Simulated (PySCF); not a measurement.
# CRh radical: EPR parameters

Wanted: EPR parameters for CRh radical (`[C]#[Rh]`).

Programs: PySCF 2.14.0, with routines of our own; each step states its level. All values are computed. Atoms count from 0.

**The experiment to reproduce.**

From Aldegunde, Hutson, Hyperfine structure of 2Sigma molecules containing alkaline-earth atoms, arXiv:1711.09467: a(iso) of 103Rh -1097 MHz; a(iso) of 13C 66 MHz.

The results are compared with them further down.

## Step 1: The starting structure

2 atoms, charge 0, multiplicity 2; geometry from: GFN2-xTB.

## Step 2: Optimising the geometry at PBE0-D3(BJ)/def2-SVP

Job settings and geometry (Å):

```
{"job": {"xc": "PBE0", "basis": "def2-SVP", "d3": "d3bj", "grid": 1, "maxiter": 30, "shake": 0.01, "kind": "geom"}, "charge": 0, "multiplicity": 2}
C      0.909420    -0.028810     0.001770
Rh    -0.891930    -0.000010    -0.013890
```

On the command line:

```
$ OMP_NUM_THREADS=1 python heavy_run.py task.json out
```

The driver reads the jobs from task.json and runs them one after another.

Standard output:

```text
step   0  E = -148.38849669  max force = 0.117963
step   1  E = -148.41468116  max force = 0.022563
step   2  E = -148.41477510  max force = 0.023125
step   3  E = -148.41531817  max force = 0.001573
step   4  E = -148.41532144  max force = 0.000170
optimisation converged
```

It took 6.1 s on 1 thread of Arm Neoverse V1, shared host; peak memory 0.26 GiB.

Along the way:

```
step  energy from step 0 (eV)  largest force component (eV/Å)
   0                   0.0000                          6.0659
   1                  -0.7125                          1.1602
   2                  -0.7151                          1.1891
   3                  -0.7298                          0.0809
   4                  -0.7299                          0.0087
```

The bond:

```
  bond  before (Å)  after (Å)  change (Å)
C0–Rh1       1.802      1.601      -0.200
```

The final coordinates are the input of the step that follows.

```
                         at the end point           value
  point group (found at 0.08 Å tolerance)           Cinfv
rotational constants (GHz, main isotopes)  18.337, 18.337
                        dipole moment (D)            1.70
                                     ⟨S²⟩           0.753
```

## Step 3: EPR parameters: PBE0/pcH-2 Rh:dyall-v3z (triple-zeta basis), spin–orbit

Job settings and geometry (Å):

```
{"job": {"kind": "hepr", "xc": "PBE0", "basis": {"default": "pcH-2", "Rh": "dyall-v3z"}, "rel": "so"}, "charge": 0, "multiplicity": 2}
C     -0.723818    -0.325323     0.082293
Rh     0.741304     0.296501    -0.094416
```

Level: PBE0/pcH-2 Rh:dyall-v3z EPR parameters from three collinear SCF solutions, X2C with spin-orbit coupling, screened-nuclear two-electron part, Gaussian nuclei, gas phase.

Standard output:

```text
spin-free SCF
coarse grid: 13352 points
cycle   1  E = -4818.9930809764  dE =  2.318e+00  |g| = 2.598e+00  |ddm| = 1.466e+00
cycle   2  E = -4812.5727576025  dE =  6.420e+00  |g| = 5.485e+00  |ddm| = 4.596e+00
cycle   3  E = -4820.2272760569  dE = -7.655e+00  |g| = 1.761e+00  |ddm| = 3.549e+00
cycle   4  E = -4821.3665265362  dE = -1.139e+00  |g| = 1.808e-01  |ddm| = 9.924e-01
cycle   5  E = -4821.3460782915  dE =  2.045e-02  |g| = 2.667e-01  |ddm| = 1.921e-01
cycle   6  E = -4821.3746223641  dE = -2.854e-02  |g| = 7.978e-02  |ddm| = 1.210e-01
cycle   7  E = -4821.3757384727  dE = -1.116e-03  |g| = 4.256e-02  |ddm| = 3.785e-02
cycle   8  E = -4821.3763133694  dE = -5.749e-04  |g| = 1.177e-02  |ddm| = 1.307e-02
cycle   9  E = -4821.3763712672  dE = -5.790e-05  |g| = 1.481e-03  |ddm| = 5.525e-03
cycle  10  E = -4821.3763727027  dE = -1.436e-06  |g| = 3.710e-04  |ddm| = 1.501e-03
final grid: 25432 points
cycle  11  E = -4821.3764842642  dE = -3.165e-05  |g| = 1.306e-02  |ddm| = 9.479e-04
cycle  12  E = -4821.3764838994  dE =  3.648e-07  |g| = 1.260e-03  |ddm| = 8.166e-04
cycle  13  E = -4821.3764742210  dE =  9.678e-06  |g| = 5.578e-03  |ddm| = 2.134e-03
cycle  14  E = -4821.3764845010  dE = -1.028e-05  |g| = 1.850e-04  |ddm| = 1.759e-03
cycle  15  E = -4821.3764845246  dE = -2.365e-08  |g| = 8.243e-05  |ddm| = 1.530e-04
cycle  16  E = -4821.3764845580  dE = -3.336e-08  |g| = 2.628e-05  |ddm| = 3.759e-04
cycle  17  E = -4821.3764845609  dE = -2.908e-09  |g| = 1.856e-05  |ddm| = 7.507e-05
converged SCF energy = -4821.3764845609
two-component SCF, magnetisation along principal axis 1
cycle   1  E = -4821.0413294169  dE = -4.821e+03  |FDS-SDF| = 6.807e+01
cycle   2  E = -4821.7937825623  dE = -7.525e-01  |FDS-SDF| = 2.271e-01
cycle   3  E = -4821.7941759871  dE = -3.934e-04  |FDS-SDF| = 8.820e-03
cycle   4  E = -4821.7942210582  dE = -4.507e-05  |FDS-SDF| = 7.612e-03
cycle   5  E = -4821.7942289372  dE = -7.879e-06  |FDS-SDF| = 7.439e-03
cycle   6  E = -4821.7942447472  dE = -1.581e-05  |FDS-SDF| = 3.149e-03
cycle   7  E = -4821.7942547295  dE = -9.982e-06  |FDS-SDF| = 1.199e-03
cycle   8  E = -4821.7942565478  dE = -1.818e-06  |FDS-SDF| = 4.507e-04
cycle   9  E = -4821.7942569225  dE = -3.747e-07  |FDS-SDF| = 1.957e-04
cycle  10  E = -4821.7942570921  dE = -1.696e-07  |FDS-SDF| = 1.156e-04
cycle  11  E = -4821.7942571395  dE = -4.743e-08  |FDS-SDF| = 4.478e-05
cycle  12  E = -4821.7942571497  dE = -1.016e-08  |FDS-SDF| = 2.119e-05
converged, E = -4821.7942571497
two-component SCF, magnetisation along principal axis 2
cycle   1  E = -4821.0413294169  dE = -4.821e+03  |FDS-SDF| = 6.807e+01
cycle   2  E = -4821.7937829078  dE = -7.525e-01  |FDS-SDF| = 2.271e-01
cycle   3  E = -4821.7941763897  dE = -3.935e-04  |FDS-SDF| = 8.818e-03
cycle   4  E = -4821.7942214423  dE = -4.505e-05  |FDS-SDF| = 7.607e-03
cycle   5  E = -4821.7942293101  dE = -7.868e-06  |FDS-SDF| = 7.436e-03
cycle   6  E = -4821.7942451050  dE = -1.579e-05  |FDS-SDF| = 3.145e-03
cycle   7  E = -4821.7942550879  dE = -9.983e-06  |FDS-SDF| = 1.198e-03
cycle   8  E = -4821.7942569315  dE = -1.844e-06  |FDS-SDF| = 4.524e-04
cycle   9  E = -4821.7942573360  dE = -4.045e-07  |FDS-SDF| = 2.041e-04
cycle  10  E = -4821.7942575382  dE = -2.022e-07  |FDS-SDF| = 1.230e-04
cycle  11  E = -4821.7942575982  dE = -6.001e-08  |FDS-SDF| = 4.783e-05
cycle  12  E = -4821.7942576105  dE = -1.229e-08  |FDS-SDF| = 2.222e-05
converged, E = -4821.7942576105
two-component SCF, magnetisation along principal axis 3
cycle   1  E = -4821.0413294170  dE = -4.821e+03  |FDS-SDF| = 6.807e+01
cycle   2  E = -4821.7937829079  dE = -7.525e-01  |FDS-SDF| = 2.271e-01
cycle   3  E = -4821.7941763899  dE = -3.935e-04  |FDS-SDF| = 8.818e-03
cycle   4  E = -4821.7942214424  dE = -4.505e-05  |FDS-SDF| = 7.607e-03
cycle   5  E = -4821.7942293101  dE = -7.868e-06  |FDS-SDF| = 7.436e-03
cycle   6  E = -4821.7942451050  dE = -1.579e-05  |FDS-SDF| = 3.145e-03
cycle   7  E = -4821.7942550880  dE = -9.983e-06  |FDS-SDF| = 1.198e-03
cycle   8  E = -4821.7942569316  dE = -1.844e-06  |FDS-SDF| = 4.524e-04
cycle   9  E = -4821.7942573362  dE = -4.045e-07  |FDS-SDF| = 2.041e-04
cycle  10  E = -4821.7942575382  dE = -2.021e-07  |FDS-SDF| = 1.230e-04
cycle  11  E = -4821.7942575984  dE = -6.015e-08  |FDS-SDF| = 4.783e-05
cycle  12  E = -4821.7942576106  dE = -1.223e-08  |FDS-SDF| = 2.222e-05
converged, E = -4821.7942576106

g tensor 2.00208 2.07754 2.07754   isotropic 2.05239

Hyperfine (MHz)
atom isotope      a_iso        A1        A2        A3
  0    13C       50.01      35.61      35.61      78.81
  1  103Rh    -1126.29   -1142.50   -1118.18   -1118.18

Field gradients (au) and densities at the nuclei (bohr^-3)
atom        Vxx        Vyy        Vzz        centre      nuclear mean
  0 C      0.2673     0.2674    -0.5347        128.459        128.454
  1 Rh    -2.3242    -2.3242     4.6484     120914.136     117446.765
without picture change
  1 Rh                           4.7034                    242382.679
```

Run time: 1.9 min. Hardware: 1 thread of Arm Neoverse V1, shared host; peak memory 0.87 GiB.

Key values:

```
quantity   value
  g(iso)  2.0524
```

Mulliken spin populations:

```
atom  value (e)
  C0       0.21
 Rh1       0.79
```

## Step 4: Results

| quantity | value |
| --- | --- |
| point group | Cinfv |
| rotational constants (main isotopes) | 18.34, 18.34 GHz |
| g(iso) (step 3, PBE0/pcH-2 Rh:dyall-v3z (triple-zeta basis), spin–orbit) | 2.0524 |
| a(iso) (step 3, PBE0/pcH-2 Rh:dyall-v3z (triple-zeta basis), spin–orbit) | 103Rh Rh1 -1126.3, 13C C0 50.0 MHz |

**Reading.** The optimisation took 4 steps and gained 0.730 eV; among the close pairs (by a distance rule), C0–Rh1 changed most, from 1.802 to 1.601 Å.

Measured a(iso) of 103Rh: -1097 MHz (Ne matrix; Aldegunde, Hutson, Hyperfine structure of 2Sigma molecules containing alkaline-earth atoms, arXiv:1711.09467); step 3, PBE0/pcH-2 Rh:dyall-v3z (triple-zeta basis), spin–orbit gives -1126 MHz.

Measured a(iso) of 13C: 66 MHz (Ne matrix; Aldegunde, Hutson, Hyperfine structure of 2Sigma molecules containing alkaline-earth atoms, arXiv:1711.09467); step 3, PBE0/pcH-2 Rh:dyall-v3z (triple-zeta basis), spin–orbit gives 50 MHz.
